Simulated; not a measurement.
# CHGeP (triplet): correlated methods under varied settings, part 2 of 2

Gaussian basis; the settings change from run to run. Earlier steps stand in the parts before.

## Step 8: CCSD on ROHF/cc-pVDZ

in.yaml

```yaml
crystal:
  periodic: [false, false, false]
  atoms:
    - {symbol: Ge, position_ang: [-0.000006, -0.362480, 1.077720]}
    - {symbol: C, position_ang: [0.000045, -0.223453, -0.743263]}
    - {symbol: P, position_ang: [-0.000013, -0.304738, -2.310287]}
    - {symbol: H, position_ang: [-0.000027, 0.890671, 1.975829]}
basis:
  gaussian: {orbitals: cc-pVDZ, fitting: {mean_field: def2-universal-jkfit}}
magnetization: {spin_polarized: false, initial_magnetization: 2}
correlation: {method: ccsd, electrons: outside_noble_gas}
output: {forces: true}
```

Command:

```console
> dft run in.yaml --threads 1 --pin off --events-out ev --progress --plain --max-ram 2393MiB
```

The log of the run:

```text
Functional definition: HF
  name "HF"
  cite "Fock, Z. Phys. 61, 126 (1930) doi:10.1007/BF01340294"
  parent pbe
  exchange = exact_x
  correlation = 0
487 factors; integrals over basis functions are off by at most 3.7e-1 eV
mean field evaluation 1: about -66785.7782 eV, gradient 1.9e1 eV
mean field evaluation 2: about -66786.6825 eV, gradient 1.5e1 eV
mean field evaluation 4: about -66787.8681 eV, gradient 1.2e0 eV
mean field evaluation 8: about -66787.9278 eV, gradient 2.5e-6 eV
mean field evaluation 16: about -66785.7783 eV, gradient 2.4e0 eV
mean field evaluation 32: about -66785.4605 eV, gradient 2.8e-1 eV
mean field evaluation 64: about -66784.2518 eV, gradient 3.1e-2 eV
mean field evaluation 96: about -66785.4638 eV, gradient 1.9e-1 eV
mean field -66787.92781514 eV, -2454.4110767229 hartree, gradient 2.5e-6 eV, S^2 2.000000; 5 other end points of the search recorded, 0 dependent functions left out
mean field evaluation 128: about -66782.6083 eV, gradient 1.2e1 eV
mean field evaluation 160: about -66788.4127 eV, gradient 8.5e-1 eV
determinant -66787.92781514 eV, -2454.4110767229 hartree, with singles and doubles -66796.98399461 eV, -2454.7438851801 hartree
determinant -66784.73603721 eV, -2454.2937810477 hartree, with singles and doubles -66794.57481508 eV, -2454.6553494653 hartree
unrestricted determinant -66788.50928207 eV, -2454.4324452386 hartree, S^2 2.5923
20 core orbitals not correlated: weight in the atoms' cores, before any rotation towards them, 0.999 or more for the frozen orbitals, at most 0.001 for the correlated occupied ones
reference -66787.92781514 eV, -2454.4110767229 hartree; 8, 6 occupied and 36, 38 virtual orbitals, 487 factors
second order -8.37545017 eV of doubles, -0.05114834 eV of singles
cycle   1  -9.05683466 eV  change   -6.6e-4 eV  update   3.7e-3
cycle   2  -9.05737407 eV  change   -5.4e-4 eV  update   2.6e-3
cycle   3  -9.05776326 eV  change   -3.9e-4 eV  update   1.7e-3
cycle   4  -9.05824673 eV  change   -4.8e-4 eV  update   6.2e-4
cycle   5  -9.05946127 eV  change   -1.2e-3 eV  update   2.0e-4
cycle   6  -9.05988252 eV  change   -4.2e-4 eV  update   7.4e-5
cycle   7  -9.05983265 eV  change    5.0e-5 eV  update   2.5e-5
cycle   8  -9.05983302 eV  change   -3.7e-7 eV  update   1.3e-5
cycle   9  -9.05982690 eV  change    6.1e-6 eV  update   6.4e-6
cycle  10  -9.05983030 eV  change   -3.4e-6 eV  update   2.7e-6
cycle  11  -9.05983005 eV  change    2.5e-7 eV  update   9.4e-7
the calculation of the forces begins
Total energy: -66796.98764519 eV, -2454.7440193364 hartree
Atom 0 at    -0.000006    -0.362480     1.077720 Å, force     0.000014    -0.144997     1.177874 eV/Å
Atom 1 at     0.000045    -0.223453    -0.743263 Å, force    -0.000052     0.099228    -0.193216 eV/Å
Atom 2 at    -0.000013    -0.304738    -2.310287 Å, force     0.000031    -0.021213    -1.013980 eV/Å
Atom 3 at    -0.000027     0.890671     1.975829 Å, force     0.000007     0.066982     0.029322 eV/Å
Dipole moment:    -0.000017    -0.028149     0.130752 e Å
```

It took 27 s on 1 thread of Arm Neoverse N1, shared host.

From the report: correlation -9.0598 eV; T1 0.034; largest double amplitude 0.08.

## Step 9: CCSD/6-31G*

in.yaml, as its differences from that of step 8:

```diff
@@ -8,5 +8,5 @@
 basis:
-  gaussian: {orbitals: cc-pVDZ, fitting: {mean_field: def2-universal-jkfit}}
+  gaussian: {orbitals: "6-31G*"}
 magnetization: {spin_polarized: false, initial_magnetization: 2}
+hamiltonian: {xc: {name: B3LYP}}
 correlation: {method: ccsd, electrons: outside_noble_gas}
-output: {forces: true}
```

Launched as before.

The log of the run:

```text
Functional definition: B3LYP
  name "B3LYP"
  cite "Stephens, Devlin, Chabalowski & Frisch, J. Phys. Chem. 98, 11623 (1994) doi:10.1021/j100096a001"
  cite "Becke, Phys. Rev. A 38, 3098 (1988) doi:10.1103/PhysRevA.38.3098"
  cite "Lee, Yang & Parr, Phys. Rev. B 37, 785 (1988) doi:10.1103/PhysRevB.37.785"
  cite "Vosko, Wilk & Nusair, Can. J. Phys. 58, 1200 (1980) doi:10.1139/p80-159"
  parameter a0 = 0.2
  parameter ax = 0.72
  parameter ac = 0.81
  exchange = (1 - a0 - ax)*slater_x + ax*b88_x + a0*exact_x
  correlation = (1 - ac)*vwn_rpa_c + ac*lyp_c
653 factors; integrals over basis functions are off by at most 5.6e-4 eV
mean field evaluation 1: about -66842.6901 eV, gradient 5.4e1 eV
mean field evaluation 2: about -66842.7368 eV, gradient 5.4e1 eV
mean field evaluation 4: about -66848.1816 eV, gradient 1.8e1 eV
mean field evaluation 8: about -66850.1915 eV, gradient 4.2e-1 eV
mean field evaluation 16: about -66850.1966 eV, gradient 4.7e-3 eV
mean field evaluation 32: about -66833.6644 eV, gradient 2.2e1 eV
mean field -66850.19663918 eV, -2456.6994137993 hartree, gradient 9.3e-6 eV, S^2 2.000000; 0 other end points of the search recorded, 0 dependent functions left out
mean field evaluation 64: about -66781.0085 eV, gradient 1.7e-1 eV
unrestricted determinant -66781.01037470 eV, -2454.1568654756 hartree, S^2 2.6183
20 core orbitals not correlated: weight in the atoms' cores, before any rotation towards them, 0.999 or more for the frozen orbitals, at most 0.001 for the correlated occupied ones
reference -66779.39008683 eV, -2454.0973209948 hartree; 8, 6 occupied and 43, 45 virtual orbitals, 653 factors
second order -8.77975587 eV of doubles, -0.52417057 eV of singles
cycle   1  -8.77793676 eV  change    5.2e-1 eV  update   1.2e-1
cycle   2  -9.23454763 eV  change   -4.6e-1 eV  update   4.7e-2
cycle   3  -9.35456082 eV  change   -1.2e-1 eV  update   2.1e-2
cycle   4  -9.36916055 eV  change   -1.5e-2 eV  update   9.3e-3
cycle   5  -9.37532502 eV  change   -6.2e-3 eV  update   4.8e-3
cycle   6  -9.37441492 eV  change    9.1e-4 eV  update   1.9e-3
cycle   7  -9.37490321 eV  change   -4.9e-4 eV  update   7.2e-4
cycle   8  -9.37523956 eV  change   -3.4e-4 eV  update   3.1e-4
cycle   9  -9.37507752 eV  change    1.6e-4 eV  update   9.8e-5
cycle  10  -9.37508370 eV  change   -6.2e-6 eV  update   4.7e-5
cycle  11  -9.37511198 eV  change   -2.8e-5 eV  update   2.4e-5
cycle  12  -9.37509532 eV  change    1.7e-5 eV  update   1.1e-5
Total energy: -66788.76518215 eV, -2454.4418493930 hartree
```

Run time: 13 s. Hardware: 1 thread of Arm Neoverse N1, shared host.

From the report: correlation -9.3751 eV; T1 0.035; largest double amplitude 0.08. The orbitals are Kohn-Sham ones, so correlation energy and T1 don't compare with those on Hartree-Fock orbitals.

## Step 10: CISDT/STO-3G

in.yaml, as its differences from that of step 9:

```diff
@@ -8,5 +8,5 @@
 basis:
-  gaussian: {orbitals: "6-31G*"}
+  gaussian: {orbitals: STO-3G}
 magnetization: {spin_polarized: false, initial_magnetization: 2}
-hamiltonian: {xc: {name: B3LYP}}
-correlation: {method: ccsd, electrons: outside_noble_gas}
+correlation: {active_space: {ras: {orbitals: [11, 2, 5], electrons: 24, max_holes: 3, max_particles: 3}, fixed_orbitals: true}}
+scf: {lower_state_search: light}
```

The command is unchanged.

The log of the run:

```text
Functional definition: HF
  name "HF"
  cite "Fock, Z. Phys. 61, 126 (1930) doi:10.1007/BF01340294"
  parent pbe
  exchange = exact_x
  correlation = 0
350 factors; integrals over basis functions are off by at most 2.0e-5 eV
mean field evaluation 1: about -66027.2863 eV, gradient 7.8e0 eV
mean field evaluation 2: about -66027.3082 eV, gradient 7.8e0 eV
mean field evaluation 4: about -66028.2940 eV, gradient 3.6e0 eV
mean field evaluation 8: about -66028.4695 eV, gradient 3.6e-4 eV
mean field evaluation 16: about -66026.2357 eV, gradient 1.2e0 eV
mean field -66028.46897123 eV, -2426.5014789891 hartree, gradient 4.3e-6 eV, S^2 2.000000; 1 other end points of the search recorded, 0 dependent functions left out
reference -66028.46897123 eV, -2426.5014789891 hartree; 28, 26 occupied and 5, 7 virtual orbitals, 350 factors
state -66033.43863562 eV, -2426.6841107867 hartree
Total energy: -66033.43863562 eV, -2426.6841107867 hartree
```

It took 6.5 s on 1 thread of Arm Neoverse N1, shared host.

From the report: 507,644 determinants.

## Step 11: All runs side by side

```
                                                level         correlated  functions  energy (eV)   time
                                   MP2 on UHF/cc-pVDZ            valence         64  -66796.1100    9 s
NEVPT4(SD)(8,6)/STO-3G (excited root 1 of an average)  outside noble gas         33  -66030.1843  7.5 s
                              CCSD(T) on ROHF/cc-pVDZ            valence         64  -66798.0308   45 s
                                 BCCD on ROHF/cc-pVDZ  outside noble gas         64  -66796.9758   37 s
                                   BCCD on UHF/STO-3G  outside noble gas         33  -66033.7321  0.6 s
                                 CCSD on ROHF/cc-pVDZ  outside noble gas         64  -66796.9898  3.6 s
                                 CCSD on ROHF/cc-pVDZ  outside noble gas         64  -66796.9876   27 s
                      CCSD/6-31G* (on B3LYP orbitals)  outside noble gas         71  -66788.7652   13 s
                                         CISDT/STO-3G            valence         33  -66033.4386  6.5 s
```

## Step 12: What came out

This closing draws on all 2 parts.

```
quantity                          value
    runs                              9
quickest      BCCD on UHF/STO-3G, 0.6 s
 slowest  CCSD(T) on ROHF/cc-pVDZ, 45 s
```

In words: Total energies in different bases, with other cores or another treatment of relativity can't be set against each other. CCSD(T) on ROHF/cc-pVDZ took 75 times as long as BCCD on UHF/STO-3G; the jobs differ in more than the method.
